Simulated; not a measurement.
# PbS (Fm-3m): band structure

Does PbS (Fm-3m) have a gap, and where are its band edges? The task is a band structure, for PbS (Fm-3m).

The COD entry's cell or inner coordinates are ideal or old and differ from later refinements, so a difference from it is no clean test against experiment.

All numbers are computed with the Python package of the program. Level of theory: DFT PBEsol, plane waves, PAW.

### 1 Starting point

The structure is cubic, space group Fm-3m (No. 225). The conventional cell has a = 5.931 Å, b = 5.931 Å, c = 5.931 Å, α = 90.00°, β = 90.00°, γ = 90.00°. Around Pb (site symmetry m-3m) lie 6 S at 2.97 Å. S (site symmetry m-3m) has 6 Pb at 2.97 Å as nearest neighbours.

No structure file is read: the coordinates are typed or built in the script.

### 2 The script

File bands.py:

```python
"""Bands of PbS along a path through the zone."""

import warnings

import dft as az
from ase import Atoms
import matplotlib.pyplot as plt
import numpy as np


def main() -> None:
    warnings.simplefilter("ignore", az.DeckWarning)

    atoms = Atoms(
        ["Pb", "S"],
        scaled_positions=[
            [0.0, 0.0, 0.0],
            [0.5, 0.5, 0.5],
        ],
        cell=[
            [0.0, 2.96575, 2.96575],
            [2.96575, 0.0, 2.96575],
            [2.96575, 2.96575, 0.0],
        ],
        pbc=True,
    )
    crystal = az.Crystal.from_ase(atoms)

    # high-symmetry points in fractions of the reciprocal vectors
    path = [
        ("K", (0.375, 0.375, 0.75)),
        ("G", (0.0, 0.0, 0.0)),
        ("L", (0.5, 0.5, 0.5)),
        ("W", (0.5, 0.25, 0.75)),
        ("X", (0.5, 0.0, 0.5)),
    ]
    setup = crystal.calculation()
    setup = setup.functional(az.Functional.PBESOL).kpoints(spacing=0.32)
    setup = setup.occupations(az.OccupationsMethod.FIXED).band_structure([point for _, point in path], intervals=8)
    setup = setup.scf(extra_bands=6)
    session = setup.session()
    planned = session.plan(threads=1)
    done = planned.execute()
    r = done.report

    n_atoms = len(r["lattice"]["sites"])
    print("F =", round(r["free_energy_ev"], 4), "eV for", n_atoms, "atoms")
    print("E(sigma -> 0) =", round(r["energy_sigma0_ev"], 4), "eV, TS =", round(r["entropy_ts_ev"], 5), "eV")
    print("closed by", r["closed_by"], "after", r["n_iterations"], "iterations")

    bands = done.band_structure()
    fermi = bands.fermi_energy_ev
    print(f"zero of the bands: {fermi:.3f} eV, the Fermi level found on the SCF mesh")
    reciprocal = 2 * np.pi * np.linalg.inv(done.lattice.cell_ang).T
    steps = np.linalg.norm(np.diff(bands.kpoints_frac @ reciprocal, axis=0), axis=1)
    distance = np.concatenate([[0], np.cumsum(steps)])
    fig, ax = plt.subplots(figsize=(5, 4))
    for channel, colour in zip(bands.channels, ("C0", "C3")):
        ax.plot(distance, channel.eigenvalues_ev - fermi, colour, lw=1)
    ax.set_xticks(distance[::8], [label for label, _ in path])
    ax.set(ylim=(-4, 4), ylabel="E - E_F (eV)", xlim=(0, distance[-1]))
    ax.grid(axis="x")
    fig.savefig("bands.png", dpi=100)
    first = bands.channels[0].eigenvalues_ev - fermi
    near = np.argsort(np.abs(first.mean(axis=0)))[:4]
    for band in sorted(near):
        print(f"band {band + 1}: {first[:, band].min():.3f} to {first[:, band].max():.3f} eV")


if __name__ == "__main__":
    main()
```

### 3 Launch

On the command line:

```console
$ python bands.py
```

Standard output:

```text
F = -12640.9257 eV for 2 atoms
E(sigma -> 0) = -12640.9257 eV, TS = 0.0 eV
closed by deck_thresholds after 7 iterations
zero of the bands: 8.315 eV, the Fermi level found on the SCF mesh
band 8: -5.258 to -1.781 eV
band 9: -4.476 to -1.707 eV
band 10: -3.469 to 0.000 eV
band 11: 0.250 to 5.163 eV
```

Run time: 2.3 s. Hardware: 1 thread of Arm Neoverse V2, shared host; peak memory 0.38 GiB.

### 4 Size and end state of the run

From the engine's report, whether the script printed it or not:

```tsv
item	value
SCF cycles in all	7
k-points solved	16
plane waves	965
bands	16
valence electrons	20
free energy (eV)	-12640.92568
Fermi level (eV)	8.315
lowest empty less highest filled level on the mesh, by band count (eV)	0.250
```

### 5 Band structure

The run's results hold a band table, bands.tsv.

bands.tsv at the labelled points (eV, zero at the valence-band top; the bands nearest the gap):

| point | band 7 | band 8 | band 9 | band 10 | band 11 | band 12 | band 13 | band 14 |
| --- | --- | --- | --- | --- | --- | --- | --- | --- |
| K | -8.02 | -4.83 | -2.96 | -2.52 | 3.25 | 4.08 | 4.99 | 6.10 |
| Γ | -6.05 | -2.18 | -2.18 | -2.18 | 5.16 | 5.16 | 5.16 | 6.60 |
| L | -8.89 | -1.78 | -1.78 | 0.00 | 0.25 | 1.89 | 1.89 | 8.49 |
| W | -7.98 | -4.48 | -4.48 | -1.02 | 2.11 | 4.58 | 4.58 | 8.06 |
| X | -7.23 | -5.26 | -3.47 | -3.47 | 3.71 | 5.52 | 5.64 | 5.64 |

Highest filled and lowest empty level along the path:

```
distance (1/Å)  highest filled (eV)  lowest empty (eV)
          0.00                -2.52               3.25
          0.56                -0.58               1.38
          1.12                -2.18               5.16
          1.58                -1.18               2.27
          2.04                 0.00               0.25
          2.42                -0.99               1.47
          2.79                -1.02               2.11
          3.05                -2.42               3.94
          3.32                -3.47               3.71
```

### 6 Summary of results

```
                       quantity                                value
                    free energy  -12640.9257 eV (-6320.4628 eV/atom)
                gap on the path                      0.25 eV, direct
valence top / conduction bottom                          at L / at L
```

In words: Along this path the gap is 0.25 eV and direct, from the valence top at L to the conduction bottom at L. Spin-orbit coupling is missing; it shifts edges that sit on the heavy atoms' p or d states. Of the deposited cell: the entry's cell lengths or inner coordinates differ somewhat from later room-temperature determinations. Levels are Kohn-Sham eigenvalues on this mesh, without spin-orbit coupling.
